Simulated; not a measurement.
**FGeH₄Si radical: single points with varied inputs**

Aim: run FGeH₄Si radical under a spread of inputs, and see what each costs and gives.

Program: an electronic-structure code, Gaussian basis. Level of theory: the settings change from run to run. These are calculated values, not measurements.

## Step 1: The molecule

The geometry comes from an earlier relaxation with PBE0-D4 in a triple-zeta def2 set; it is a stationary point, not always the lowest conformer.

SMILES `F[SiH][GeH3]`, 7 atoms, charge 0, spin multiplicity 2.

Atoms are counted from 1 here; the program's logs count them from 0.

Bond lengths: F1–Si2 1.610 Å, Si2–Ge3 2.386 Å, Si2–H4 1.494 Å, Ge3–H5 1.537 Å, Ge3–H6 1.535 Å, Ge3–H7 1.540 Å. Angles: F1–Si2–Ge3 110.1°, F1–Si2–H4 106.6°, Ge3–Si2–H4 113.1°, Si2–Ge3–H5 107.6°, Si2–Ge3–H6 109.9°, Si2–Ge3–H7 112.2°, H5–Ge3–H6 109.0°, H5–Ge3–H7 109.1°, H6–Ge3–H7 109.0°.

## Step 2: B2PLYP/def2-TZVPD

This run has charge -1, multiplicity 1, coordinates scaled by 0.92, high accuracy.

in.yaml

```yaml
crystal:
  periodic: [false, false, false]
  atoms:
    - {symbol: F, position_ang: [-0.761922, -1.653813, 1.296753]}
    - {symbol: Si, position_ang: [-0.810006, -1.049285, -0.054648]}
    - {symbol: Ge, position_ang: [0.307112, 0.840290, -0.075099]}
    - {symbol: H, position_ang: [-0.299365, -1.985997, -0.921529]}
    - {symbol: H, position_ang: [0.266479, 1.347940, -1.394730]}
    - {symbol: H, position_ang: [-0.304533, 1.770683, 0.794055]}
    - {symbol: H, position_ang: [1.658448, 0.667439, 0.313153]}
basis:
  gaussian: {orbitals: def2-TZVPD}
total_charge: -1
hamiltonian: {xc: {name: B2PLYP}}
accuracy: high
output: {forces: true}
```

Run with:

```
$ dft run in.yaml --threads 4 --pin off --events-out ev --progress --plain --max-ram 10444MiB
```

The log of the run (excerpt; [...] marks lines left out):

```text
Functional definition: B2PLYP
  name "B2PLYP"
  cite "Grimme, J. Chem. Phys. 124, 034108 (2006) doi:10.1063/1.2148954"
  cite "Becke, Phys. Rev. A 38, 3098 (1988) doi:10.1103/PhysRevA.38.3098"
  cite "Lee, Yang & Parr, Phys. Rev. B 37, 785 (1988) doi:10.1103/PhysRevB.37.785"
[...]
2833 factors; integrals over basis functions are off by at most 4.4e-9 eV
[...]
mean field -67158.32091989 eV, -2468.0227722612 hartree, gradient 9.8e-8 eV, S^2 0.000000; 0 other end points of the search recorded, 0 dependent functions left out
15 core orbitals not correlated: weight in the atoms' cores, before any rotation towards them, 1.000 or more for the frozen orbitals, at most 0.000 for the correlated occupied ones
reference -67158.32094470 eV, -2468.0227731727 hartree; 15, 15 occupied and 143, 143 virtual orbitals, 2833 factors
second order -21.12695255 eV of doubles, -0.00000000 eV of singles
[...]
Total energy: -67164.02522189 eV, -2468.2324014929 hartree
Atom 0 at    -0.761922    -1.653813     1.296753 Å, force     0.787503    -3.313745     7.331048 eV/Å
Atom 1 at    -0.810006    -1.049285    -0.054648 Å, force    -4.852880     2.928648    -5.624023 eV/Å
Atom 2 at     0.307112     0.840290    -0.075099 Å, force    -0.000289    -1.369054    -0.074774 eV/Å
Atom 3 at    -0.299365    -1.985997    -0.921529 Å, force     1.808147    -1.804289    -1.720682 eV/Å
Atom 4 at     0.266479     1.347940    -1.394730 Å, force     0.029741     1.185499    -2.635001 eV/Å
Atom 5 at    -0.304533     1.770683     0.794055 Å, force    -1.099110     2.043181     1.797624 eV/Å
Atom 6 at     1.658448     0.667439     0.313153 Å, force     3.326889     0.329759     0.925808 eV/Å
Dipole moment:     0.765754     0.521426     0.251887 e Å
```

It took 8 s on 4 threads of AMD EPYC 9R45, shared host; peak memory 0.89 GiB.

Largest force 8.084 eV/Å.

## Step 3: B2GP-PLYP/def2-TZVPD

Options: charge +1, multiplicity 1, atoms shaken by 0.15 Å, high accuracy.

in.yaml

```yaml
crystal:
  periodic: [false, false, false]
  atoms:
    - {symbol: F, position_ang: [-0.881703, -1.880112, 1.724949]}
    - {symbol: Si, position_ang: [-0.746393, -1.159003, -0.073202]}
    - {symbol: Ge, position_ang: [0.491103, 0.912061, -0.195284]}
    - {symbol: H, position_ang: [-0.193576, -1.968277, -0.922022]}
    - {symbol: H, position_ang: [0.461912, 1.292815, -1.346363]}
    - {symbol: H, position_ang: [-0.433975, 1.800883, 0.814031]}
    - {symbol: H, position_ang: [1.617544, 1.028450, 0.352227]}
basis:
  gaussian: {orbitals: def2-TZVPD}
total_charge: 1
hamiltonian: {xc: {name: B2GP-PLYP}}
accuracy: high
output: {forces: true}
```

Same command.

The log of the run (excerpt; [...] marks lines left out):

```text
Functional definition: B2GP-PLYP
  name "B2GP-PLYP"
  cite "Karton, Tarnopolsky, Lamère, Schatz & Martin, J. Phys. Chem. A 112, 12868 (2008) doi:10.1021/jp801805p"
  cite "Becke, Phys. Rev. A 38, 3098 (1988) doi:10.1103/PhysRevA.38.3098"
  cite "Lee, Yang & Parr, Phys. Rev. B 37, 785 (1988) doi:10.1103/PhysRevB.37.785"
[...]
2796 factors; integrals over basis functions are off by at most 4.5e-9 eV
[...]
mean field -67139.28904620 eV, -2467.3233638032 hartree, gradient 4.5e-8 eV, S^2 0.000000; 0 other end points of the search recorded, 0 dependent functions left out
15 core orbitals not correlated: weight in the atoms' cores, before any rotation towards them, 1.000 or more for the frozen orbitals, at most 0.000 for the correlated occupied ones
reference -67139.28906746 eV, -2467.3233645844 hartree; 14, 14 occupied and 144, 144 virtual orbitals, 2796 factors
second order -19.53744269 eV of doubles, -0.00000000 eV of singles
[...]
Total energy: -67146.32254683 eV, -2467.5818401838 hartree
Atom 0 at    -0.881703    -1.880112     1.724949 Å, force    -0.031377     2.030878    -5.665274 eV/Å
Atom 1 at    -0.746393    -1.159003    -0.073202 Å, force     0.123302     1.248376     8.706079 eV/Å
Atom 2 at     0.491103     0.912061    -0.195284 Å, force    -8.887607    -1.090771     8.513817 eV/Å
Atom 3 at    -0.193576    -1.968277    -0.922022 Å, force     0.866089    -4.212017    -3.271172 eV/Å
Atom 4 at     0.461912     1.292815    -1.346363 Å, force    -0.708510     3.229539   -11.141005 eV/Å
Atom 5 at    -0.433975     1.800883     0.814031 Å, force     0.632696    -0.713467    -1.157777 eV/Å
Atom 6 at     1.617544     1.028450     0.352227 Å, force     8.005406    -0.492538     4.015331 eV/Å
Dipole moment:    -0.314321    -0.317047    -0.788972 e Å
```

Wall time 7.5 s (4 threads of AMD EPYC 9R45, shared host); peak memory 0.91 GiB.

Largest force 12.356 eV/Å.

## Step 4: BHLYP/cc-pVTZ-DK

Options: multiplicity 4, finite nuclei, a point charge of 0.50 e beside it, D3(BJ) dispersion.

in.yaml

```yaml
crystal:
  periodic: [false, false, false]
  atoms:
    - {symbol: F, position_ang: [-0.828176, -1.797623, 1.409514]}
    - {symbol: Si, position_ang: [-0.880442, -1.140528, -0.059400]}
    - {symbol: Ge, position_ang: [0.333818, 0.913359, -0.081629]}
    - {symbol: H, position_ang: [-0.325397, -2.158692, -1.001662]}
    - {symbol: H, position_ang: [0.289651, 1.465152, -1.516011]}
    - {symbol: H, position_ang: [-0.331014, 1.924656, 0.863104]}
    - {symbol: H, position_ang: [1.802660, 0.725477, 0.340384]}
basis:
  gaussian: {orbitals: cc-pVTZ-DK, nuclear_model: gaussian, point_charges: [{charge: 0.50, position_ang: [5.472, -0.838, 0.067]}]}
magnetization: {spin_polarized: true, initial_magnetization: 3}
hamiltonian: {xc: {name: BHLYP}, dispersion: d3bj}
```

The command is unchanged.

The log of the run:

```text
Functional definition: BHLYP
  name "BHLYP"
  cite "Becke, J. Chem. Phys. 98, 1372 (1993) doi:10.1063/1.464304"
  cite "Becke, Phys. Rev. A 38, 3098 (1988) doi:10.1103/PhysRevA.38.3098"
  cite "Lee, Yang & Parr, Phys. Rev. B 37, 785 (1988) doi:10.1103/PhysRevB.37.785"
  parameter a = 0.5
  exchange = (1 - a)*b88_x + a*exact_x
  correlation = lyp_c
1174 factors; their error is unknown
mean field evaluation 1: about -67780.6972 eV, gradient 2.2e1 eV
mean field evaluation 2: about -67779.4566 eV, gradient 3.2e1 eV
mean field evaluation 4: about -67782.5019 eV, gradient 1.1e0 eV
mean field evaluation 8: about -67782.5378 eV, gradient 1.7e-1 eV
mean field evaluation 16: about -67783.1800 eV, gradient 8.1e-3 eV
mean field evaluation 32: about -67783.1730 eV, gradient 7.1e-1 eV
mean field -67783.17996798 eV, -2490.9859187336 hartree, gradient 1.3e-5 eV, S^2 3.758361; 4 other end points of the search recorded, 0 dependent functions left out
reference -67783.18014879 eV, -2490.9859253785 hartree; 31, 28 occupied and 132, 135 virtual orbitals, 1174 factors
Total energy: -67783.39353120 eV, -2490.9937670374 hartree
Relativity: scalar
```

Wall time 1.6 s (4 threads of AMD EPYC 9R45, shared host); peak memory 0.54 GiB.

⟨S²⟩ 3.758.

## Step 5: r2SCAN50/x2c-TZVPPall

Options: D3(BJ) dispersion, high accuracy.

in.yaml, as its differences from that of step 4:

```diff
@@ -11,4 +11,6 @@
 basis:
-  gaussian: {orbitals: cc-pVTZ-DK, nuclear_model: gaussian, point_charges: [{charge: 0.50, position_ang: [5.472, -0.838, 0.067]}]}
-magnetization: {spin_polarized: true, initial_magnetization: 3}
-hamiltonian: {xc: {name: BHLYP}, dispersion: d3bj}
+  gaussian: {orbitals: x2c-TZVPPall}
+magnetization: {spin_polarized: true, initial_magnetization: 1}
+hamiltonian: {xc: {name: r2SCAN50}, dispersion: d3bj}
+accuracy: high
+output: {forces: true}
```

Launched as before.

The log of the run (excerpt; [...] marks lines left out):

```text
Warning: the engine holds no damping parameters fitted to this dispersion correction and functional, so the run takes those fitted to r2scan50 beside the three-body term, which d3bj leaves out (hamiltonian.dispersion, under Limitations)
Functional definition: r2SCAN50
  name "r2SCAN50"
  cite "Bursch, Neugebauer, Ehlert & Grimme, J. Chem. Phys. 156, 134105 (2022) doi:10.1063/5.0086040"
  cite "Furness, Kaplan, Ning, Perdew & Sun, J. Phys. Chem. Lett. 11, 8208 (2020) doi:10.1021/acs.jpclett.0c02405"
  cite "Furness, Kaplan, Ning, Perdew & Sun, J. Phys. Chem. Lett. 11, 9248 (2020) doi:10.1021/acs.jpclett.0c03077"
  parent r2scan
[...]
2971 factors; integrals over basis functions are off by at most 1.3e-8 eV
[...]
mean field -67786.66479279 eV, -2491.1139836833 hartree, gradient 4.7e-8 eV, S^2 0.755973; 0 other end points of the search recorded, 0 dependent functions left out
[...]
reference -67786.66479448 eV, -2491.1139837456 hartree; 30, 29 occupied and 147, 148 virtual orbitals, 2971 factors
Total energy: -67786.71317019 eV, -2491.1157615199 hartree
Relativity: scalar
Atom 0 at    -0.828176    -1.797623     1.409514 Å, force    -0.011813     0.291059    -0.640749 eV/Å
Atom 1 at    -0.880442    -1.140528    -0.059400 Å, force     0.218134    -0.268673     0.461962 eV/Å
Atom 2 at     0.333818     0.913359    -0.081629 Å, force     0.053558     0.089428    -0.003060 eV/Å
Atom 3 at    -0.325397    -2.158692    -1.001662 Å, force    -0.091262     0.184298     0.174072 eV/Å
Atom 4 at     0.289651     1.465152    -1.516011 Å, force     0.012073    -0.115576     0.314170 eV/Å
Atom 5 at    -0.331014     1.924656     0.863104 Å, force     0.146256    -0.222103    -0.210505 eV/Å
Atom 6 at     1.802660     0.725477     0.340384 Å, force    -0.326946     0.041567    -0.095891 eV/Å
Dipole moment:     0.011572     0.134286    -0.226981 e Å
```

Run time: 6.5 s. Hardware: 4 threads of AMD EPYC 9R45, shared host; peak memory 1.2 GiB.

Largest force 0.704 eV/Å, dipole 1.27 D, ⟨S²⟩ 0.756.

## Step 6: r2SCANh/STO-3G

Set apart from the defaults: coordinates scaled by 0.96, density fitting with def2-universal-jkfit, D3(BJ) dispersion, high accuracy, the search for lower states set to off.

in.yaml

```yaml
crystal:
  periodic: [false, false, false]
  atoms:
    - {symbol: F, position_ang: [-0.795049, -1.725718, 1.353134]}
    - {symbol: Si, position_ang: [-0.845224, -1.094907, -0.057024]}
    - {symbol: Ge, position_ang: [0.320465, 0.876825, -0.078364]}
    - {symbol: H, position_ang: [-0.312381, -2.072345, -0.961595]}
    - {symbol: H, position_ang: [0.278065, 1.406546, -1.455370]}
    - {symbol: H, position_ang: [-0.317773, 1.847670, 0.828580]}
    - {symbol: H, position_ang: [1.730554, 0.696458, 0.326769]}
basis:
  gaussian: {orbitals: STO-3G, fitting: {mean_field: def2-universal-jkfit}}
magnetization: {spin_polarized: true, initial_magnetization: 1}
hamiltonian: {xc: {name: r2SCANh}, dispersion: d3bj}
accuracy: high
scf: {lower_state_search: off}
output: {forces: true}
```

Launched as before.

The log of the run (excerpt; [...] marks lines left out):

```text
Warning: the engine holds no damping parameters fitted to this dispersion correction and functional, so the run takes those fitted to r2scanh beside the three-body term, which d3bj leaves out (hamiltonian.dispersion, under Limitations)
Functional definition: r2SCANh
  name "r2SCANh"
  cite "Bursch, Neugebauer, Ehlert & Grimme, J. Chem. Phys. 156, 134105 (2022) doi:10.1063/5.0086040"
  cite "Furness, Kaplan, Ning, Perdew & Sun, J. Phys. Chem. Lett. 11, 8208 (2020) doi:10.1021/acs.jpclett.0c02405"
  cite "Furness, Kaplan, Ning, Perdew & Sun, J. Phys. Chem. Lett. 11, 9248 (2020) doi:10.1021/acs.jpclett.0c03077"
  parent r2scan
[...]
543 factors; integrals over basis functions are off by at most 1.6e-2 eV
[...]
mean field -66396.03047075 eV, -2440.0091149542 hartree, gradient 6.5e-8 eV, S^2 0.750786; 0 other end points of the search recorded, 0 dependent functions left out
[...]
reference -66396.03047161 eV, -2440.0091149859 hartree; 30, 29 occupied and 6, 7 virtual orbitals, 543 factors
Total energy: -66396.06894527 eV, -2440.0105288666 hartree
Atom 0 at    -0.795049    -1.725718     1.353134 Å, force     0.211929    -2.036648     4.242828 eV/Å
Atom 1 at    -0.845224    -1.094907    -0.057024 Å, force    -0.926630     2.435978    -3.672754 eV/Å
Atom 2 at     0.320465     0.876825    -0.078364 Å, force     0.769783     0.973047    -0.224917 eV/Å
Atom 3 at    -0.312381    -2.072345    -0.961595 Å, force     0.508848    -0.395528    -0.423602 eV/Å
Atom 4 at     0.278065     1.406546    -1.455370 Å, force     0.136548    -0.425040     1.523912 eV/Å
Atom 5 at    -0.317773     1.847670     0.828580 Å, force     0.752434    -0.935969    -0.989274 eV/Å
Atom 6 at     1.730554     0.696458     0.326769 Å, force    -1.452913     0.384160    -0.456192 eV/Å
Dipole moment:    -0.098710    -0.010058    -0.061860 e Å
Checks for a lower state left out: stability, starts, cluster_reference, orbital_swaps, neighbouring_geometries, increment
```

Wall time 0.75 s (4 threads of AMD EPYC 9R45, shared host).

Largest force 4.711 eV/Å, dipole 0.56 D, ⟨S²⟩ 0.751.

(Continued in part 2 of 2.)
